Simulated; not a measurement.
# TaNO: field gradients as cell or settings change, part 3 of 4

More tests of how the quadrupolar parameters of TaNO respond to changes of cell, atoms or settings. The cell is a structure deposited in the COD. Its positions were relaxed in an earlier run. Planned: z stretched by -1 %, ions relaxed; z stretched by +1 %, ions relaxed; z stretched by +2 %, ions relaxed; z stretched by +3 %, ions relaxed.

DFT, PBE, plane-wave PAW, default files, scalar-relativistic, frozen cores.

**4. Z stretched by +2 %, ions relaxed**

input.yaml reads:

```yaml
crystal:
  lattice:
    - [6.4931, -1.94545, 0.0]
    - [6.4931, 1.94545, 0.0]
    - [-2.01263, 0.0, 6.5455338]
  atoms:
    - { symbol: Ta, position: [0.6027917986, 0.6027917986, 0.2075958492] }
    - { symbol: Ta, position: [0.3972082014, 0.3972082014, 0.7924041508] }
    - { symbol: Ta, position: [0.3102877913, 0.3102877913, 0.1947707817] }
    - { symbol: Ta, position: [0.6897122087, 0.6897122087, 0.8052292183] }
    - { symbol: "N", position: [0.759495254, 0.759495254, 0.1482091065] }
    - { symbol: "N", position: [0.240504746, 0.240504746, 0.8517908935] }
    - { symbol: "N", position: [0.4454581122, 0.4454581122, 0.1367456498] }
    - { symbol: "N", position: [0.5545418878, 0.5545418878, 0.8632543502] }
    - { symbol: O, position: [0.1338240532, 0.1338240532, 0.211040722] }
    - { symbol: O, position: [0.8661759468, 0.8661759468, 0.788959278] }
    - { symbol: O, position: [0.3597488726, 0.3597488726, 0.4932663721] }
    - { symbol: O, position: [0.6402511274, 0.6402511274, 0.5067336279] }
kpoints:
  mp_grid: { grid: [8, 8, 5] }
scf:
  occupations: { method: fermi_dirac, width: 0.02 }
hamiltonian:
  xc: pbe
  pseudopotentials: { kind: paw, frozen_core: stored }
output:
  forces: true
  stress: true
  populations: true
  efg: { quadrupole_moments_barn: { Ta: 3.17, "N": 0.02044, O: -0.02558 } }
relax:
  f_tol: 0.02
  max_steps: 60
```

Started as:

```
$ dft run input.yaml --threads 4 --pin off --max-ram 8192MiB --backend cpu --events-out ev --progress --plain --runs-dir out
```

Output:

```text
Warning: output.stress: scf.convergence.dr2_threshold = 1e-7 eV (the SCF's general default) is looser than the 1.2e-9 eV advised for a printed stress (1e-10 eV for each atom of the cell: 12). What an SCF threshold leaves in a stress goes as its square root, and in the free energy as the threshold itself, and one threshold admits the most on a small cell: of the crystals measured, under no hybrid functional and no lock of the moments, on runs that ended without the residual-converged pass, on stresses that held no estimate of that error, the worst erred by over 100 MPa in a component at 1e-7 eV an atom and by under 5 at 1e-10. Every solve of this run answers to scf.convergence.dr2_threshold, and the tensor of one is reported: a single SCF on the reported geometry and on this run's grids (its basis.xc_grid and basis.ecutrho_ratio typed), with scf.convergence.dr2_threshold at 1.2e-9 eV or tighter, prints it and tightens no other solve. Else set scf.convergence.dr2_threshold to 1.2e-9 eV or tighter. The threshold is an SCF's pass mark: one that does not reach it within its budget of iterations ends unconverged, or closes short of it on a stop that the run arms, and scf.convergence.dr2_threshold's page says what that costs each kind of run
Warning: RAYON_NUM_THREADS=4 ignored (pool sized by the plan → 4); use --threads N
Ta: output.efg is read without spin–orbit coupling, which moves field gradients at and beside such atoms by some per cent and up to a factor of two; PAW files take it under magnetization.noncollinear and magnetization.spin_orbit
Engine: dft, x86_64-unknown-linux-gnu
Pseudopotentials: kind: paw
Pseudopotential: Ta, paw, valence charge 13, recommended cutoff 420 eV (normal), Ta.paw
Pseudopotential: N, paw, valence charge 5, recommended cutoff 420 eV (normal), N.paw
Pseudopotential: O, paw, valence charge 6, recommended cutoff 420 eV (normal), O.paw
Functional definition: PBE
  parameter kappa = 0.804
  parameter beta = 0.06672455060314922
  exchange = pbe_x(kappa = kappa, mu = beta*pi^2/3)
  correlation = pbe_c(beta = beta)
Crystal: 12 atoms, lattice volume = 165.366 Å³
Basis set: ecut = 420 eV, 3261 PW (Γ), exchange–correlation on 96×96×96 points (8 copies of the dense FFT grid, shifted against one another)
Bands: 60, of which v1, the nominal top of the filled ones, is band 48 counted from 1 (47 counted from 0)
Symmetry: 4 space group operations
Space group: C2/m (ITA 12), of the structure as read, at distance tolerance 5.5e-5 Å
k-points: 93 of 320
Non-local potential: Ta, projectors of the file, l = 0: 3, l = 1: 2, l = 2: 2, l = 3: 1
Non-local potential: N, projectors of the file, l = 0: 2, l = 1: 2, l = 2: 1
Non-local potential: O, projectors of the file, l = 0: 2, l = 1: 2, l = 2: 1
PAW form: soft (Blöchl's): semilocal exchange-correlation on the pseudo side does not see the compensation charge
PAW one-centre angular grid: Ta, 590 points (default); XC on 64 Gauss nodes
PAW one-centre angular grid: N, 110 points (default); XC on 64 Gauss nodes
PAW one-centre angular grid: O, 110 points (default); XC on 64 Gauss nodes
Initial density: superposition of atomic densities (neutral atoms: chi_scale 0, normalization atom), corrected by the library's trained network
Initial wavefunctions: pseudopotential atomic-orbital guess
Functional: x = pbe(κ = 0.804, μ = 0.2195149727645171), c = pbe(β = 0.06672455060314922)
SCF iter   1: F=—  HF=-43547.625958 eV  |F-HF|=—  |Δ(HF+E_count)|=         —  Δρ=4.09e-3  dr2=1.84e-2  ethr=1.77e-3  ⟨swp⟩=6.7  Hψ=21351  notcnv=0  defer=30
preconditioner: auto → Resta (q_TF=auto, 2.492 Å⁻¹)  ε∞=6.1  [insulator: Δε(μ)=2.206 eV  Ē_g=10.189 eV  σ=0.020 eV  W_gap=1.00  n_scr=46 (ndim 8)  ℏωp=23.1 eV  f_vac=0.117  D(μ)=0.00/eV (n_scr^D=0)  ε∞_Penn≈6.1]
SCF iter   2: F=—  HF=-43547.625233 eV  |F-HF|=—  |Δ(HF+E_count)|=   7.24e-4  Δρ=2.13e-3  dr2=3.64e-3  ethr=1.92e-5  ⟨swp⟩=2.0  Hψ=9677  notcnv=0  defer=500
SCF iter   3: F=—  HF=-43547.626296 eV  |F-HF|=—  |Δ(HF+E_count)|=   1.06e-3  Δρ=7.75e-4  dr2=9.25e-4  ethr=3.80e-6  ⟨swp⟩=2.0  Hψ=7539  notcnv=0  defer=500
SCF iter   4: F=—  HF=-43547.626500 eV  |F-HF|=—  |Δ(HF+E_count)|=   2.04e-4  Δρ=1.88e-4  dr2=6.88e-5  ethr=9.64e-7  ⟨swp⟩=2.0  Hψ=7618  notcnv=0  defer=500
SCF iter   5: F=—  HF=-43547.626559 eV  |F-HF|=—  |Δ(HF+E_count)|=   5.92e-5  Δρ=8.31e-5  dr2=1.53e-5  ethr=7.17e-8  ⟨swp⟩=2.0  Hψ=7579  notcnv=0  defer=500
SCF iter   6: F=-43547.626568 eV  HF=-43547.626570 eV  |F-HF|=2.65e-6  |Δ(HF+E_count)|=   1.15e-5  Δρ=6.02e-5  dr2=6.78e-6  ethr=1.04e-8  ⟨swp⟩=5.0  Hψ=20106  notcnv=0
SCF 1 converged in 6 iterations: F = -43547.626568 eV  dr2 = 6.78e-6
relax step   1: F+E_penalty+E_count = -43547.62656780 eV  Δ(F+E_penalty+E_count) = +0.000e0 eV  max|allowed force component| = 6.885e-1 eV/Å  Δτ_max = 0.0000 Å  (6 SCF iters, dr2 threshold 1.00e-5 eV, accepted)
Initial density: handed on by an earlier stage of this run
Initial wavefunctions: those handed on with the density
iter 1 solved again at ethr=1.29e-5 eV; its pass at ethr=3.10e-3 eV (dr2=1.24e-2 eV) is discarded
SCF iter   1: F=—  HF=-43547.659188 eV  |F-HF|=—  |Δ(HF+E_count)|=         —  Δρ=3.69e-3  dr2=1.22e-2  ethr=1.29e-5  ⟨swp⟩=2.0  Hψ=17070  notcnv=0  defer=506
preconditioner: auto → Resta (q_TF=auto, 2.492 Å⁻¹)  ε∞=6.1  [insulator: Δε(μ)=2.153 eV  Ē_g=10.214 eV  σ=0.020 eV  W_gap=1.00  n_scr=46 (ndim 8)  ℏωp=23.1 eV  f_vac=0.116  D(μ)=0.00/eV (n_scr^D=0)  ε∞_Penn≈6.1]
SCF iter   2: F=—  HF=-43547.657060 eV  |F-HF|=—  |Δ(HF+E_count)|=   2.13e-3  Δρ=1.74e-3  dr2=3.56e-3  ethr=1.27e-5  ⟨swp⟩=2.0  Hψ=8299  notcnv=0  defer=506
SCF iter   3: F=—  HF=-43547.656536 eV  |F-HF|=—  |Δ(HF+E_count)|=   5.24e-4  Δρ=8.50e-4  dr2=9.30e-4  ethr=3.71e-6  ⟨swp⟩=2.0  Hψ=7167  notcnv=0  defer=506
SCF iter   4: F=—  HF=-43547.656392 eV  |F-HF|=—  |Δ(HF+E_count)|=   1.44e-4  Δρ=1.57e-4  dr2=9.31e-5  ethr=9.69e-7  ⟨swp⟩=2.0  Hψ=7907  notcnv=0  defer=506
SCF iter   5: F=—  HF=-43547.656402 eV  |F-HF|=—  |Δ(HF+E_count)|=   1.03e-5  Δρ=1.28e-4  dr2=3.43e-5  ethr=3.09e-8  ⟨swp⟩=5.0  Hψ=20944  notcnv=0
SCF iter   6: F=-43547.656402 eV  HF=-43547.656400 eV  |F-HF|=1.72e-6  |Δ(HF+E_count)|=   1.94e-6  Δρ=3.75e-5  dr2=3.82e-6  ethr=3.09e-8  ⟨swp⟩=4.4  Hψ=17300  notcnv=0
SCF 2 converged in 6 iterations: F = -43547.656402 eV  dr2 = 3.82e-6
relax step   2: F+E_penalty+E_count = -43547.65640179 eV  Δ(F+E_penalty+E_count) = -2.983e-2 eV  max|allowed force component| = 1.545e-1 eV/Å  Δτ_max = 0.0239 Å  (6 SCF iters, dr2 threshold 2.96e-5 eV, accepted)
SCF iter   1: F=—  HF=-43547.660198 eV  |F-HF|=—  |Δ(HF+E_count)|=         —  Δρ=1.16e-3  dr2=9.79e-4  ethr=1.97e-5  ⟨swp⟩=3.0  Hψ=11258  notcnv=0  defer=506
preconditioner: auto → Resta (q_TF=auto, 2.492 Å⁻¹)  ε∞=6.1  [insulator: Δε(μ)=2.167 eV  Ē_g=10.209 eV  σ=0.020 eV  W_gap=1.00  n_scr=46 (ndim 8)  ℏωp=23.1 eV  f_vac=0.117  D(μ)=0.00/eV (n_scr^D=0)  ε∞_Penn≈6.1]
SCF iter   2: F=—  HF=-43547.659908 eV  |F-HF|=—  |Δ(HF+E_count)|=   2.90e-4  Δρ=6.06e-4  dr2=2.80e-4  ethr=1.02e-6  ⟨swp⟩=2.3  Hψ=9217  notcnv=0  defer=506
SCF iter   3: F=—  HF=-43547.659899 eV  |F-HF|=—  |Δ(HF+E_count)|=   9.04e-6  Δρ=2.65e-4  dr2=9.86e-5  ethr=2.91e-7  ⟨swp⟩=2.0  Hψ=7866  notcnv=0  defer=506
SCF iter   4: F=—  HF=-43547.659882 eV  |F-HF|=—  |Δ(HF+E_count)|=   1.63e-5  Δρ=4.32e-5  dr2=2.39e-6  ethr=1.03e-7  ⟨swp⟩=2.0  Hψ=7900  notcnv=0  defer=506
SCF iter   5: F=-43547.659883 eV  HF=-43547.659883 eV  |F-HF|=3.54e-7  |Δ(HF+E_count)|=   9.77e-7  Δρ=2.06e-5  dr2=7.69e-7  ethr=1.55e-9  ⟨swp⟩=5.0  Hψ=19897  notcnv=0
SCF 3 converged in 5 iterations: F = -43547.659883 eV  dr2 = 7.69e-7
relax step   3: F+E_penalty+E_count = -43547.65988309 eV  Δ(F+E_penalty+E_count) = -3.481e-3 eV  max|allowed force component| = 6.704e-2 eV/Å  Δτ_max = 0.0099 Å  (5 SCF iters, dr2 threshold 1.49e-6 eV, accepted)
[... 9 lines left out ...]
relax step   4: F+E_penalty+E_count = -43547.66036704 eV  Δ(F+E_penalty+E_count) = -4.839e-4 eV  max|allowed force component| = 7.495e-2 eV/Å  Δτ_max = 0.0125 Å  (7 SCF iters, accepted)
[... 7 lines left out ...]
relax step   5: F+E_penalty+E_count = -43547.66105083 eV  Δ(F+E_penalty+E_count) = -6.838e-4 eV  max|allowed force component| = 3.855e-2 eV/Å  Δτ_max = 0.0042 Å  (5 SCF iters, dr2 threshold 1.06e-6 eV, accepted)
SCF iter   1: F=—  HF=-43547.661616 eV  |F-HF|=—  |Δ(HF+E_count)|=         —  Δρ=6.94e-4  dr2=5.97e-4  ethr=9.18e-6  ⟨swp⟩=3.1  Hψ=10996  notcnv=0  defer=502
preconditioner: auto → Resta (q_TF=auto, 2.492 Å⁻¹)  ε∞=6.1  [insulator: Δε(μ)=2.155 eV  Ē_g=10.220 eV  σ=0.020 eV  W_gap=1.00  n_scr=46 (ndim 8)  ℏωp=23.1 eV  f_vac=0.117  D(μ)=0.00/eV (n_scr^D=0)  ε∞_Penn≈6.1]
SCF iter   2: F=—  HF=-43547.661494 eV  |F-HF|=—  |Δ(HF+E_count)|=   1.22e-4  Δρ=3.48e-4  dr2=1.49e-4  ethr=6.22e-7  ⟨swp⟩=2.4  Hψ=9089  notcnv=0  defer=502
SCF iter   3: F=—  HF=-43547.661467 eV  |F-HF|=—  |Δ(HF+E_count)|=   2.71e-5  Δρ=1.46e-4  dr2=3.47e-5  ethr=1.55e-7  ⟨swp⟩=2.0  Hψ=7571  notcnv=0  defer=502
SCF iter   4: F=—  HF=-43547.661314 eV  |F-HF|=—  |Δ(HF+E_count)|=   1.53e-4  Δρ=3.50e-5  dr2=2.06e-6  ethr=3.62e-8  ⟨swp⟩=2.0  Hψ=7592  notcnv=0  defer=502
SCF iter   5: F=—  HF=-43547.661315 eV  |F-HF|=—  |Δ(HF+E_count)|=   4.46e-7  Δρ=1.17e-5  dr2=2.91e-7  ethr=2.15e-9  ⟨swp⟩=2.0  Hψ=7868  notcnv=0  defer=502
SCF iter   6: F=—  HF=-43547.661315 eV  |F-HF|=—  |Δ(HF+E_count)|=   8.64e-8  Δρ=8.21e-6  dr2=1.20e-7  ethr=1.04e-10  ⟨swp⟩=5.0  Hψ=20358  notcnv=0
SCF iter   7: F=-43547.661315 eV  HF=-43547.661315 eV  |F-HF|=9.07e-9  |Δ(HF+E_count)|=   5.41e-9  Δρ=2.78e-6  dr2=1.46e-8  ethr=1.04e-10  ⟨swp⟩=4.1  Hψ=16465  notcnv=0
SCF 6 converged in 7 iterations: F = -43547.661315 eV  dr2 = 1.46e-8
relax step   6: F+E_penalty+E_count = -43547.66131483 eV  Δ(F+E_penalty+E_count) = -2.640e-4 eV  max|allowed force component| = 1.575e-2 eV/Å  Δτ_max = 0.0068 Å  (7 SCF iters, accepted)
NSCF: frozen V_eff on 93 k-points
the band table was solved once a step of the walk had ended and its energy, with any forces and stress, was formed, with the checks that follow a solve (27206 applications of the Hamiltonian). They found nothing against the state; the energy, forces and stress were not computed again (output.eigenvalues in the input reference)
SCF converged after 7 iterations
Free energy (F): -43547.661315 eV
Harris-Foulkes:  -43547.661315 eV  (|F-HF|=9.07e-9)
Internal energy: -43547.661315 eV  (E = F + TS)
E sigma→0 (E₀):  -43547.661315 eV
Fermi energy:    9.992568 eV
--- Per-component energies (eV) ---
  E_band       = -893.889123
  E_kinetic    = 2671.279085
  E_local      = -6840.844802  (includes V_loc(G=0)·N_el)
  E_nonlocal   = 431.647301
  E_hartree    = 2503.128919
  E_xc         = -1404.247028
  E_vxc        = -1491.054561  (∫ρ·V_xc dr)
  E_paw        = -34727.895825  (= ΣΔE_a)
  E_vpaw       = -671.184820  (= ΣTr[D̂ρ^β])
  E_aug_tail   = 0.010583  (compensation charges beyond the density's cutoff)
  E_ewald      = -6180.739549
  E_smearing   = -0.000000  (= −TS)
  E_closure    = 0.000000  (closes the sum)
  Σ components = -43547.661315   (vs F -43547.661315, Δ=0.00e0)
--- Forces (eV/Å), atoms counted from 1 ---
  atom   1  Ta     0.00213786     0.00000000    -0.00016491
  atom   2  Ta    -0.00213786     0.00000000     0.00016491
  atom   3  Ta     0.00590266     0.00000000    -0.01574592
  atom   4  Ta    -0.00590266     0.00000000     0.01574592
  atom   5  N      0.00038122     0.00000000    -0.00202267
  atom   6  N     -0.00038122     0.00000000     0.00202267
  atom   7  N     -0.01575349     0.00000000    -0.00018231
  atom   8  N      0.01575349     0.00000000     0.00018231
  atom   9  O      0.00521345     0.00000000    -0.00567841
  atom  10  O     -0.00521345     0.00000000     0.00567841
  atom  11  O      0.01235785     0.00000000    -0.00395999
  atom  12  O     -0.01235785     0.00000000     0.00395999
  max |Σ_I F_I| component: 3.47e-18 eV/Å
--- Stress (GPa, compression-positive) ---
        1.803055       0.000000       0.083149
        0.000000      -0.095706       0.000000
        0.083149       0.000000      -4.990902
  P = ⅓ Tr σ = -1.0945 GPa (-10.945 kbar)
--- PAW observables at the nuclei: V_zz in 10²¹ V/m², potentials from the cell's mean, atoms counted from 1 ---
  atom   1  Ta V_zz =   +10.507474   η = 0.0660   by run symmetry: allowed   C_q = +805.4006 MHz
            electrostatic potential = -14487.657519 V   contact ρ = none
  atom   2  Ta V_zz =   +10.507474   η = 0.0660   by run symmetry: allowed   C_q = +805.4006 MHz
            electrostatic potential = -14487.657519 V   contact ρ = none
  atom   3  Ta V_zz =   +12.205714   η = 0.1461   by run symmetry: allowed   C_q = +935.5711 MHz
            electrostatic potential = -14488.030772 V   contact ρ = none
  atom   4  Ta V_zz =   +12.205714   η = 0.1461   by run symmetry: allowed   C_q = +935.5711 MHz
            electrostatic potential = -14488.030772 V   contact ρ = none
  atom   5  N  V_zz =    -0.591775   η = 0.4932   by run symmetry: allowed   C_q = -0.2925 MHz
            electrostatic potential = -519.054619 V   contact ρ = none
  atom   6  N  V_zz =    -0.591775   η = 0.4932   by run symmetry: allowed   C_q = -0.2925 MHz
            electrostatic potential = -519.054619 V   contact ρ = none
  atom   7  N  V_zz =    -1.987823   η = 0.5545   by run symmetry: allowed   C_q = -0.9825 MHz
            electrostatic potential = -519.302049 V   contact ρ = none
  atom   8  N  V_zz =    -1.987823   η = 0.5545   by run symmetry: allowed   C_q = -0.9825 MHz
            electrostatic potential = -519.302049 V   contact ρ = none
  atom   9  O  V_zz =    -2.573868   η = 0.9736   by run symmetry: allowed   C_q = +1.5920 MHz
            electrostatic potential = -626.436852 V   contact ρ = none
  atom  10  O  V_zz =    -2.573868   η = 0.9736   by run symmetry: allowed   C_q = +1.5920 MHz
            electrostatic potential = -626.436852 V   contact ρ = none
  atom  11  O  V_zz =    +1.975029   η = 0.3309   by run symmetry: allowed   C_q = -1.2216 MHz
            electrostatic potential = -626.610822 V   contact ρ = none
  atom  12  O  V_zz =    +1.975029   η = 0.3309   by run symmetry: allowed   C_q = -1.2216 MHz
            electrostatic potential = -626.610822 V   contact ρ = none
--- Band table (eV; the first three rows and the last of 93) ---
  k-point 0: bands = ["-59.0140", "-59.0102", "-58.6595", "-58.6517", "-25.6370", "-25.5948", "-25.5912", "-25.5882", "-25.5315", "-25.4766", "-25.3253", "-25.2264", "-25.2167", "-25.1862", "-25.1395", "-25.0766", "-9.2501", "-9.1470", "-8.2738", "-8.1646", "-4.8810", "-4.1783", "-3.6278", "-3.3115", "3.8202", "3.9141", "4.1315", "4.3665", "4.4090", "4.6999", "4.8512", "5.0618", "5.1931", "5.7482", "5.8568", "6.2603", "6.4680", "6.5383", "6.7402", "6.7404", "6.8975", "7.1770", "7.2391", "7.8234", "8.0443", "8.0458", "8.2332", "8.5950", "11.2598", "11.4173", "11.9902", "12.0413", "12.0690", "12.6066", "13.5214", "13.9211", "13.9712", "14.1905", "14.5430", "15.4128"]
  k-point 1: bands = ["-59.0140", "-59.0102", "-58.6595", "-58.6517", "-25.6307", "-25.5949", "-25.5881", "-25.5878", "-25.5283", "-25.4790", "-25.3323", "-25.2317", "-25.2171", "-25.1850", "-25.1396", "-25.0765", "-9.2358", "-9.1523", "-8.2560", "-8.1691", "-4.9147", "-4.1788", "-3.6141", "-3.3242", "3.7342", "3.8548", "4.0520", "4.3982", "4.4039", "4.6517", "4.8313", "5.1306", "5.4864", "5.8246", "5.8308", "6.3220", "6.4185", "6.5552", "6.5976", "6.8113", "6.9683", "7.2525", "7.3638", "7.5399", "7.9538", "8.0424", "8.2693", "8.5131", "11.1054", "11.5908", "11.9710", "12.0797", "12.3949", "12.6558", "13.2723", "13.8797", "13.9164", "14.1670", "14.7072", "15.3995"]
  k-point 2: bands = ["-59.0139", "-59.0102", "-58.6595", "-58.6517", "-25.6223", "-25.5950", "-25.5879", "-25.5798", "-25.5215", "-25.4824", "-25.3475", "-25.2389", "-25.2182", "-25.1828", "-25.1398", "-25.0764", "-9.2066", "-9.1675", "-8.2240", "-8.1781", "-4.9712", "-4.1795", "-3.5883", "-3.3477", "3.5755", "3.6326", "4.2477", "4.3960", "4.4035", "4.6712", "4.8032", "5.2263", "5.7657", "5.8848", "6.0297", "6.2601", "6.2705", "6.3811", "6.5677", "6.9632", "6.9632", "7.0680", "7.5174", "7.6404", "7.8129", "8.0348", "8.1457", "8.5931", "11.0647", "11.4904", "12.0973", "12.4175", "12.5623", "12.6588", "13.0344", "13.5237", "13.8639", "14.0441", "15.0572", "15.4881"]
  k-point 92: bands = ["-59.0139", "-59.0102", "-58.6595", "-58.6517", "-25.6176", "-25.5963", "-25.5872", "-25.5551", "-25.5210", "-25.4713", "-25.3497", "-25.2550", "-25.2330", "-25.1939", "-25.1394", "-25.0761", "-9.1919", "-9.1578", "-8.2157", "-8.1896", "-4.7576", "-4.2049", "-3.7783", "-3.4179", "3.7132", "3.7481", "3.9959", "4.1702", "4.3658", "4.6147", "4.6154", "5.3450", "5.7198", "5.8261", "6.0385", "6.3308", "6.3572", "6.6126", "6.6743", "6.9426", "6.9838", "7.0755", "7.3524", "7.4737", "7.8435", "8.3252", "8.4889", "8.6626", "11.4347", "11.6357", "12.1931", "12.2413", "12.6898", "12.8731", "13.1141", "13.3244", "13.3301", "13.8941", "15.0168", "15.1709"]
--- Relaxed structure (6 steps of the walk, 6 accepted, 0 SCFs on fresh bases) ---
  F+E_penalty+E_count = -43547.66131483 eV   max|allowed force component| = 1.575e-2 eV/Å
  atoms:
    - { symbol: Ta, position: [0.6035453086472494, 0.6035453086472494, 0.2127558857517837] }
    - { symbol: Ta, position: [0.3964546913527506, 0.3964546913527506, 0.7872441142482165] }
    - { symbol: Ta, position: [0.31166971543951366, 0.31166971543951366, 0.1953629775612572] }
    - { symbol: Ta, position: [0.6883302845604864, 0.6883302845604864, 0.8046370224387429] }
    - { symbol: N, position: [0.7586032966738916, 0.7586032966738916, 0.14632314713138128] }
    - { symbol: N, position: [0.24139670332610835, 0.24139670332610835, 0.8536768528686189] }
    - { symbol: N, position: [0.4457694669855183, 0.4457694669855183, 0.1346349769845695] }
    - { symbol: N, position: [0.5542305330144817, 0.5542305330144817, 0.8653650230154306] }
    - { symbol: O, position: [0.13385829230250784, 0.13385829230250784, 0.21383212933894472] }
    - { symbol: O, position: [0.8661417076974922, 0.8661417076974922, 0.7861678706610552] }
    - { symbol: O, position: [0.35989084151716516, 0.35989084151716516, 0.49176781406105396] }
    - { symbol: O, position: [0.6401091584828347, 0.6401091584828347, 0.508232185938946] }
--- Löwdin populations: 12 sites ---
  site symbol       q [e]
     0     Ta     11.3741
     1     Ta     11.3741
     2     Ta     11.4992
     3     Ta     11.4992
     4      N      5.8476
     5      N      5.8476
     6      N      5.7522
     7      N      5.7522
     8      O      6.6826
     9      O      6.6826
    10      O      6.6323
    11      O      6.6323
  spilling = 0.004415 (of n_electrons = 96.000000)
```

Wall time 40 s (4 threads of Intel Xeon 6975P-C (Granite Rapids), shared host); peak memory 1.1 GiB.

The steps of the relaxation:

| step | energy change (eV) | largest force component (eV/Å) |
| --- | --- | --- |
| 1 | 0.0000 | 0.689 |
| 2 | -0.0298 | 0.154 |
| 3 | -0.0333 | 0.067 |
| 4 | -0.0338 | 0.075 |
| 5 | -0.0345 | 0.039 |
| 6 | -0.0347 | 0.016 |

Atom 1 and its like (Ta) moved farthest, 0.034 Å; the mean move was 0.019 Å.

The run ends with gap on the mesh 2.16 eV, largest force 0.017 eV/Å, pressure -1.1 GPa.

What changed since step 2 (V_zz in 10²¹ V/m²):

| site | atoms | V_zz, step 2 | V_zz, step 4 | η, step 2 | η, step 4 |
| --- | --- | --- | --- | --- | --- |
| Ta1 | 1, 2 | -5.45 | 10.51 | 0.28 | 0.07 |
| Ta3 | 3, 4 | 14.52 | 12.21 | 0.47 | 0.15 |
| N5 | 5, 6 | -0.57 | -0.59 | 0.12 | 0.49 |
| N7 | 7, 8 | -1.82 | -1.99 | 0.95 | 0.55 |
| O9 | 9, 10 | -3.00 | -2.57 | 0.80 | 0.97 |
| O11 | 11, 12 | 1.05 | 1.98 | 0.68 | 0.33 |

The sizes of the gradients above 0.15 moved by 15 % in the median, 93 % at the site that moves most (small gradients counted from 0.15; Ta1, -5.45 to 10.51), with a change of sign at Ta1. With rigid cores the core electrons don't respond to the crystal's field.

(Continued in part 4 of 4.)
